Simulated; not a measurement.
# I2: single points with varied inputs

Aim: run I2 under a spread of inputs, and see what each costs and gives.

Program: an electronic-structure code, Gaussian basis. Level of theory: the settings change from run to run. These are calculated values, not measurements.

## 1. The geometry

The structure was relaxed beforehand with PBE0-D4 in a triple-zeta def2 set. I takes a core potential in def2 sets; no spin-orbit term is included.

SMILES `II`, 2 atoms, charge 0, spin multiplicity 1.

Atoms are counted from 1 here; the program's logs count them from 0.

Bond lengths: I1–I2 2.656 Å.

## 2. RPA/x2c-TZVPPall

This run has the search for lower states set to light.

File in.yaml:

```yaml
crystal:
  periodic: [false, false, false]
  atoms:
    - {symbol: I, position_ang: [-0.000000, -0.000000, 0.004716]}
    - {symbol: I, position_ang: [0.000000, 0.000000, 2.660294]}
basis:
  gaussian: {orbitals: x2c-TZVPPall}
hamiltonian: {xc: {name: PBE0}}
correlation: {method: rpa}
scf: {lower_state_search: light}
```

Launch:

```bash
$ dft run in.yaml --threads 4 --pin off --events-out ev --progress --plain --max-ram 10444MiB
```

The log of the run:

```text
Functional definition: PBE0
  name "PBE0"
  cite "Adamo & Barone, J. Chem. Phys. 110, 6158 (1999) doi:10.1063/1.478522"
  cite "Perdew, Burke & Ernzerhof, Phys. Rev. Lett. 77, 3865 (1996) doi:10.1103/PhysRevLett.77.3865"
  parent pbe
  parameter a = 0.25
  parameter kappa = 0.804
  parameter beta = 0.06672455060314922
  exchange = (1 - a)*pbe_x(kappa = kappa, mu = beta*pi^2/3) + a*exact_x
  correlation = pbe_c(beta = beta)
1203 factors; integrals over basis functions are off by at most 7.1e-4 eV
mean field evaluation 1: about -387242.6241 eV, gradient 7.4e0 eV
mean field evaluation 2: about -387242.6322 eV, gradient 7.4e0 eV
mean field evaluation 4: about -387242.7181 eV, gradient 1.9e0 eV
mean field evaluation 8: about -387242.7235 eV, gradient 5.0e-3 eV
mean field evaluation 16: about -387242.7235 eV, gradient 9.7e-7 eV
mean field -387242.72352509 eV, -14230.9076070016 hartree, gradient 2.6e-7 eV, S^2 0.000000; 0 other end points of the search recorded, 0 dependent functions left out
36 core orbitals not correlated: weight in the atoms' cores, before any rotation towards them, 1.000 or more for the frozen orbitals, at most 0.000 for the correlated occupied ones
reference -387101.79938744 eV, -14225.7287404650 hartree; 17, 17 occupied and 67, 67 virtual orbitals, 1203 factors
Total energy: -387133.27767929 eV, -14226.8855463534 hartree
Relativity: scalar
```

Wall time 2.4 s (4 threads of Arm Neoverse V2, shared host); peak memory 0.34 GiB.

## 3. CCSD(T)/def2-TZVPP

This run has charge -1, multiplicity 2, restricted open-shell orbitals, correlated electrons set to outside_noble_gas.

File in.yaml:

```yaml
crystal:
  periodic: [false, false, false]
  atoms:
    - {symbol: I, position_ang: [-0.000000, -0.000000, 0.004716]}
    - {symbol: I, position_ang: [0.000000, 0.000000, 2.660294]}
basis:
  gaussian: {orbitals: def2-TZVPP}
total_charge: -1
magnetization: {spin_polarized: false, initial_magnetization: 1}
hamiltonian: {xc: {name: HF}}
correlation: {method: ccsd_t, electrons: outside_noble_gas}
```

Same command.

The log of the run, cut to the lines that bear on the results:

```text
Functional definition: HF
  name "HF"
  cite "Fock, Z. Phys. 61, 126 (1930) doi:10.1007/BF01340294"
  parent pbe
[...]
960 factors; integrals over basis functions are off by at most 6.5e-4 eV
[...]
mean field -16146.55173296 eV, -593.3748316606 hartree, gradient 2.2e-6 eV, S^2 0.750000; 1 other end points of the search recorded, 0 dependent functions left out
[...]
determinant -16146.55173296 eV, -593.3748316606 hartree, with singles and doubles -16155.10910851 eV, -593.6893094114 hartree
determinant -16143.62108410 eV, -593.2671323015 hartree, with singles and doubles -16152.44090497 eV, -593.5912547401 hartree
18 core orbitals not correlated: weight in the atoms' cores, before any rotation towards them, 1.000 or more for the frozen orbitals, at most 0.000 for the correlated occupied ones
reference -16146.55173296 eV, -593.3748316606 hartree; 8, 7 occupied and 74, 75 virtual orbitals, 960 factors
second order -7.84133357 eV of doubles, -0.07441401 eV of singles
cycle   1  -8.54461766 eV  change   -1.4e-1 eV  update   8.9e-3
[...]
cycle   6  -8.55198727 eV  change    9.7e-6 eV  update   8.4e-6
perturbative correction -0.34829442 eV, -0.0127995839 hartree
Total energy: -16155.45201465 eV, -593.7019109798 hartree
```

It took 3 s on 4 threads of Arm Neoverse V2, shared host; peak memory 0.46 GiB.

T1 0.011.

## 4. PBE0/x2c-TZVPPall

Options: charge +1, multiplicity 2, restricted open-shell orbitals, the search for lower states set to off.

File in.yaml:

```yaml
crystal:
  periodic: [false, false, false]
  atoms:
    - {symbol: I, position_ang: [-0.000000, -0.000000, 0.004716]}
    - {symbol: I, position_ang: [0.000000, 0.000000, 2.660294]}
basis:
  gaussian: {orbitals: x2c-TZVPPall}
total_charge: 1
magnetization: {spin_polarized: false, initial_magnetization: 1}
hamiltonian: {xc: {name: PBE0}}
scf: {lower_state_search: off}
```

The command is unchanged.

The log of the run, cut to the lines that bear on the results:

```text
Functional definition: PBE0
  name "PBE0"
  cite "Adamo & Barone, J. Chem. Phys. 110, 6158 (1999) doi:10.1063/1.478522"
  cite "Perdew, Burke & Ernzerhof, Phys. Rev. Lett. 77, 3865 (1996) doi:10.1103/PhysRevLett.77.3865"
  parent pbe
[...]
1203 factors; integrals over basis functions are off by at most 7.1e-4 eV
[...]
mean field -387233.16580653 eV, -14230.5563673230 hartree, gradient 4.9e-7 eV, S^2 0.750000; 0 other end points of the search recorded, 0 dependent functions left out
reference -387233.16582329 eV, -14230.5563679391 hartree; 53, 52 occupied and 67, 68 virtual orbitals, 1203 factors
Total energy: -387233.16582329 eV, -14230.5563679391 hartree
Relativity: scalar
Checks for a lower state left out: stability, starts, cluster_reference, orbital_swaps, neighbouring_geometries, increment
```

Wall time 1.4 s (4 threads of Arm Neoverse V2, shared host); peak memory 0.27 GiB.

## 5. BHLYP/STO-3G

File in.yaml:

```yaml
crystal:
  periodic: [false, false, false]
  atoms:
    - {symbol: I, position_ang: [-0.000000, -0.000000, 0.004716]}
    - {symbol: I, position_ang: [0.000000, 0.000000, 2.660294]}
basis:
  gaussian: {orbitals: STO-3G}
hamiltonian: {xc: {name: BHLYP}}
```

Launched as before.

The log of the run:

```text
Functional definition: BHLYP
  name "BHLYP"
  cite "Becke, J. Chem. Phys. 98, 1372 (1993) doi:10.1063/1.464304"
  cite "Becke, Phys. Rev. A 38, 3098 (1988) doi:10.1103/PhysRevA.38.3098"
  cite "Lee, Yang & Parr, Phys. Rev. B 37, 785 (1988) doi:10.1103/PhysRevB.37.785"
  parameter a = 0.5
  exchange = (1 - a)*b88_x + a*exact_x
  correlation = lyp_c
562 factors; integrals over basis functions are off by at most 1.2e-5 eV
mean field evaluation 1: about -372961.6849 eV, gradient 3.7e0 eV
mean field evaluation 2: about -372961.7958 eV, gradient 5.8e-2 eV
mean field evaluation 4: about -372961.8026 eV, gradient 5.7e-2 eV
mean field evaluation 8: about -372961.8026 eV, gradient 3.7e-6 eV
mean field -372961.80259637 eV, -13706.0934428272 hartree, gradient 1.7e-6 eV, S^2 0.000000; 0 other end points of the search recorded, 0 dependent functions left out
reference -372961.80268499 eV, -13706.0934460839 hartree; 53, 53 occupied and 1, 1 virtual orbitals, 562 factors
Total energy: -372961.80268499 eV, -13706.0934460839 hartree
```

Wall time 0.3 s (4 threads of Arm Neoverse V2, shared host).

## 6. wB97X-V/def2-mTZVP

Options: relativity set to scalar.

Edit in.yaml of step 5 so:

```diff
@@ -6,3 +6,4 @@
 basis:
-  gaussian: {orbitals: STO-3G}
-hamiltonian: {xc: {name: BHLYP}}
+  gaussian: {orbitals: def2-mTZVP}
+hamiltonian: {xc: {name: wB97X-V}, pseudopotentials: {relativity: scalar}}
+output: {forces: true}
```

The command is unchanged.

The log of the run, cut to the lines that bear on the results:

```text
Functional definition: wB97X-V
  name "wB97X-V"
  cite "Mardirossian & Head-Gordon, Phys. Chem. Chem. Phys. 16, 9904 (2014) doi:10.1039/C3CP54374A"
  cite "Becke, J. Chem. Phys. 107, 8554 (1997) doi:10.1063/1.475007"
  cite "Vydrov & Van Voorhis, J. Chem. Phys. 133, 244103 (2010) doi:10.1063/1.3521275"
[...]
      + integral(e_c_pw_opposite_spin*poly(b97_u_opposite, cos0, cos1)) + vv10(b, c)
668 factors; integrals over basis functions are off by at most 1.2e-4 eV
158 factors; integrals over basis functions are off by at most 7.1e-5 eV
[...]
mean field -16196.70888268 eV, -595.2180729149 hartree, gradient 5.7e-5 eV, S^2 0.000000; 0 other end points of the search recorded, 0 dependent functions left out
[...]
reference -16196.70888137 eV, -595.2180728668 hartree; 25, 25 occupied and 47, 47 virtual orbitals, 668 factors
Total energy: -16196.70888137 eV, -595.2180728668 hartree
Relativity: scalar
Atom 0 at    -0.000000    -0.000000     0.004716 Å, force    -0.000000     0.000000    -0.350692 eV/Å
Atom 1 at     0.000000     0.000000     2.660294 Å, force    -0.000000    -0.000000     0.350692 eV/Å
Dipole moment:     0.000000    -0.000000    -0.000000 e Å
```

Wall time 1.7 s (4 threads of Arm Neoverse V2, shared host).

Largest force 0.351 eV/Å, dipole 0.00 D.

## 7. B3LYP/def2-SVP

Set apart from the defaults: D3(BJ) dispersion, high accuracy.

File in.yaml:

```yaml
crystal:
  periodic: [false, false, false]
  atoms:
    - {symbol: I, position_ang: [-0.000000, -0.000000, 0.004716]}
    - {symbol: I, position_ang: [0.000000, 0.000000, 2.660294]}
basis:
  gaussian: {orbitals: def2-SVP}
hamiltonian: {xc: {name: B3LYP}, dispersion: d3bj}
accuracy: high
```

Launched as before.

The log of the run, cut to the lines that bear on the results:

```text
Functional definition: B3LYP
  name "B3LYP"
  cite "Stephens, Devlin, Chabalowski & Frisch, J. Phys. Chem. 98, 11623 (1994) doi:10.1021/j100096a001"
  cite "Becke, Phys. Rev. A 38, 3098 (1988) doi:10.1103/PhysRevA.38.3098"
  cite "Lee, Yang & Parr, Phys. Rev. B 37, 785 (1988) doi:10.1103/PhysRevB.37.785"
  cite "Vosko, Wilk & Nusair, Can. J. Phys. 58, 1200 (1980) doi:10.1139/p80-159"
[...]
1218 factors; integrals over basis functions are off by at most 3.2e-9 eV
[...]
mean field -16207.11342987 eV, -595.6004329718 hartree, gradient 2.6e-8 eV, S^2 0.000000; 0 other end points of the search recorded, 0 dependent functions left out
reference -16207.11345593 eV, -595.6004339294 hartree; 25, 25 occupied and 27, 27 virtual orbitals, 1218 factors
Total energy: -16207.22571931 eV, -595.6045595325 hartree
```

Wall time 0.95 s (4 threads of Arm Neoverse V2, shared host).

## 8. HSE06/def2-mTZVPP

This run has charge +1, multiplicity 2, coordinates scaled by 0.92, D3(BJ) dispersion, high accuracy, the search for lower states set to full.

File in.yaml:

```yaml
crystal:
  periodic: [false, false, false]
  atoms:
    - {symbol: I, position_ang: [-0.000000, -0.000000, 0.004339]}
    - {symbol: I, position_ang: [0.000000, 0.000000, 2.447470]}
basis:
  gaussian: {orbitals: def2-mTZVPP}
total_charge: 1
magnetization: {spin_polarized: true, initial_magnetization: 1}
hamiltonian: {xc: {name: HSE06}, dispersion: d3bj}
accuracy: high
scf: {lower_state_search: full}
output: {forces: true}
```

The command is unchanged.

The log of the run, cut to the lines that bear on the results:

```text
Functional definition: HSE06
  name "HSE06"
  cite "Heyd, Scuseria & Ernzerhof, J. Chem. Phys. 118, 8207 (2003) doi:10.1063/1.1564060"
  cite "Krukau, Vydrov, Izmaylov & Scuseria, J. Chem. Phys. 125, 224106 (2006) doi:10.1063/1.2404663"
  cite "Heyd & Scuseria, J. Chem. Phys. 120, 7274 (2004) doi:10.1063/1.1668634"
  cite "Ernzerhof & Perdew, J. Chem. Phys. 109, 3313 (1998) doi:10.1063/1.476928"
  cite "Perdew, Burke & Ernzerhof, Phys. Rev. Lett. 77, 3865 (1996) doi:10.1103/PhysRevLett.77.3865"
  parent pbe
[...]
  # The whole range is PBE's own exchange, as in plane waves. The composition of these papers is wPBEh.
[...]
1192 factors; integrals over basis functions are off by at most 2.8e-9 eV
96 factors; integrals over basis functions are off by at most 1.5e-9 eV
[...]
mean field -16188.36265435 eV, -594.9113546809 hartree, gradient 2.0e-8 eV, S^2 0.753183; 5 other end points of the search recorded, 0 dependent functions left out
[...]
reference -16188.36265673 eV, -594.9113547684 hartree; 25, 24 occupied and 47, 48 virtual orbitals, 1192 factors
Total energy: -16188.41212365 eV, -594.9131726443 hartree
Atom 0 at    -0.000000    -0.000000     0.004339 Å, force     0.000000     0.000000    -3.321748 eV/Å
Atom 1 at     0.000000     0.000000     2.447470 Å, force    -0.000000    -0.000000     3.321748 eV/Å
Dipole moment:    -0.000000    -0.000000    -0.000000 e Å
```

Run time: 5.5 s. Hardware: 4 threads of Arm Neoverse V2, shared host; peak memory 0.32 GiB.

Largest force 3.322 eV/Å, ⟨S²⟩ 0.753.

## 9. B3LYP/STO-3G

This run has charge +1, multiplicity 2, a point charge of 0.50 e beside it.

File in.yaml:

```yaml
crystal:
  periodic: [false, false, false]
  atoms:
    - {symbol: I, position_ang: [-0.000000, -0.000000, 0.004716]}
    - {symbol: I, position_ang: [0.000000, 0.000000, 2.660294]}
basis:
  gaussian: {orbitals: STO-3G, point_charges: [{charge: 0.50, position_ang: [4.869, -0.243, -0.508]}]}
total_charge: 1
magnetization: {spin_polarized: true, initial_magnetization: 1}
hamiltonian: {xc: {name: B3LYP}}
```

Launched as before.

The log of the run, cut to the lines that bear on the results:

```text
Functional definition: B3LYP
  name "B3LYP"
  cite "Stephens, Devlin, Chabalowski & Frisch, J. Phys. Chem. 98, 11623 (1994) doi:10.1021/j100096a001"
  cite "Becke, Phys. Rev. A 38, 3098 (1988) doi:10.1103/PhysRevA.38.3098"
  cite "Lee, Yang & Parr, Phys. Rev. B 37, 785 (1988) doi:10.1103/PhysRevB.37.785"
  cite "Vosko, Wilk & Nusair, Can. J. Phys. 58, 1200 (1980) doi:10.1139/p80-159"
[...]
562 factors; integrals over basis functions are off by at most 1.2e-5 eV
[...]
mean field -372941.87414465 eV, -13705.3610857345 hartree, gradient 8.9e-6 eV, S^2 0.750134; 3 other end points of the search recorded, 0 dependent functions left out
reference -372941.87427929 eV, -13705.3610906823 hartree; 53, 52 occupied and 1, 2 virtual orbitals, 562 factors
Total energy: -372941.87427929 eV, -13705.3610906823 hartree
```

It took 1.4 s on 4 threads of Arm Neoverse V2, shared host.

⟨S²⟩ 0.750.

## 10. PBE/def2-TZVP

Set apart from the defaults: a grid of angular degree 47, D3(BJ) with three-body dispersion.

File in.yaml:

```yaml
crystal:
  periodic: [false, false, false]
  atoms:
    - {symbol: I, position_ang: [-0.000000, -0.000000, 0.004716]}
    - {symbol: I, position_ang: [0.000000, 0.000000, 2.660294]}
basis:
  gaussian: {orbitals: def2-TZVP, final_grid: {core_spheres: 20, valence_spheres: 16, degree: 47}}
hamiltonian: {xc: {name: PBE}, dispersion: d3bjatm}
output: {forces: true}
```

Same command.

The log of the run, cut to the lines that bear on the results:

```text
Functional definition: PBE
  name "PBE"
  cite "Perdew, Burke & Ernzerhof, Phys. Rev. Lett. 77, 3865 (1996) doi:10.1103/PhysRevLett.77.3865"
  parent pbe
[...]
734 factors; their error is unknown
[...]
mean field -16201.97899532 eV, -595.4117459820 hartree, gradient 1.0e-5 eV, S^2 0.000000; 0 other end points of the search recorded, 0 dependent functions left out
[...]
reference -16201.97902182 eV, -595.4117469562 hartree; 25, 25 occupied and 75, 75 virtual orbitals, 734 factors
Total energy: -16202.02731433 eV, -595.4135216732 hartree
Atom 0 at    -0.000000    -0.000000     0.004716 Å, force    -0.000000     0.000000    -0.343398 eV/Å
Atom 1 at     0.000000     0.000000     2.660294 Å, force     0.000000    -0.000000     0.343398 eV/Å
Dipole moment:    -0.000000     0.000000    -0.000000 e Å
```

Wall time 0.7 s (4 threads of Arm Neoverse V2, shared host).

Largest force 0.343 eV/Å, dipole 0.00 D.

## 11. All runs side by side

```csv
level,charge,multiplicity,geometry,functions,energy (eV),time
RPA/x2c-TZVPPall,0,1,relaxed,120,-387133.278,2.4 s
CCSD(T)/def2-TZVPP,-1,2,relaxed,100,-16155.452,3 s
PBE0/x2c-TZVPPall,1,2,relaxed,120,-387233.166,1.4 s
BHLYP/STO-3G,0,1,relaxed,54,-372961.803,0.3 s
wB97X-V/def2-mTZVP,0,1,relaxed,72,-16196.709,1.7 s
B3LYP/def2-SVP,0,1,relaxed,52,-16207.226,0.95 s
HSE06/def2-mTZVPP,1,2,scaled,72,-16188.412,5.5 s
B3LYP/STO-3G,1,2,"relaxed, point charge",54,-372941.874,1.4 s
PBE/def2-TZVP,0,1,relaxed,100,-16202.027,0.7 s
```

## 12. Outcome

```
                                         quantity                     value
                                             runs                         9
                                         quickest       BHLYP/STO-3G, 0.3 s
                                          slowest  HSE06/def2-mTZVPP, 5.5 s
spread of total energies, same state and geometry               370936.6 eV
                  dipole, same state and geometry            0.00 to 0.00 D
```

HSE06/def2-mTZVPP took 18 times as long as BHLYP/STO-3G. The jobs differ in tasks and options as well as level. Total energies at one charge and spin differ by 370937 eV between levels, so only differences within one level mean anything. Some of these runs are scalar-relativistic and others not, which shifts the totals of all-electron atoms past neon by eV; core potentials, where a basis has them, take the core out of the total altogether. At the PBE0-D4/def2-TZVP geometry and in the same state, runs without warnings or point charges leave forces up to 0.35 eV/Å (wB97X-V/def2-mTZVP).
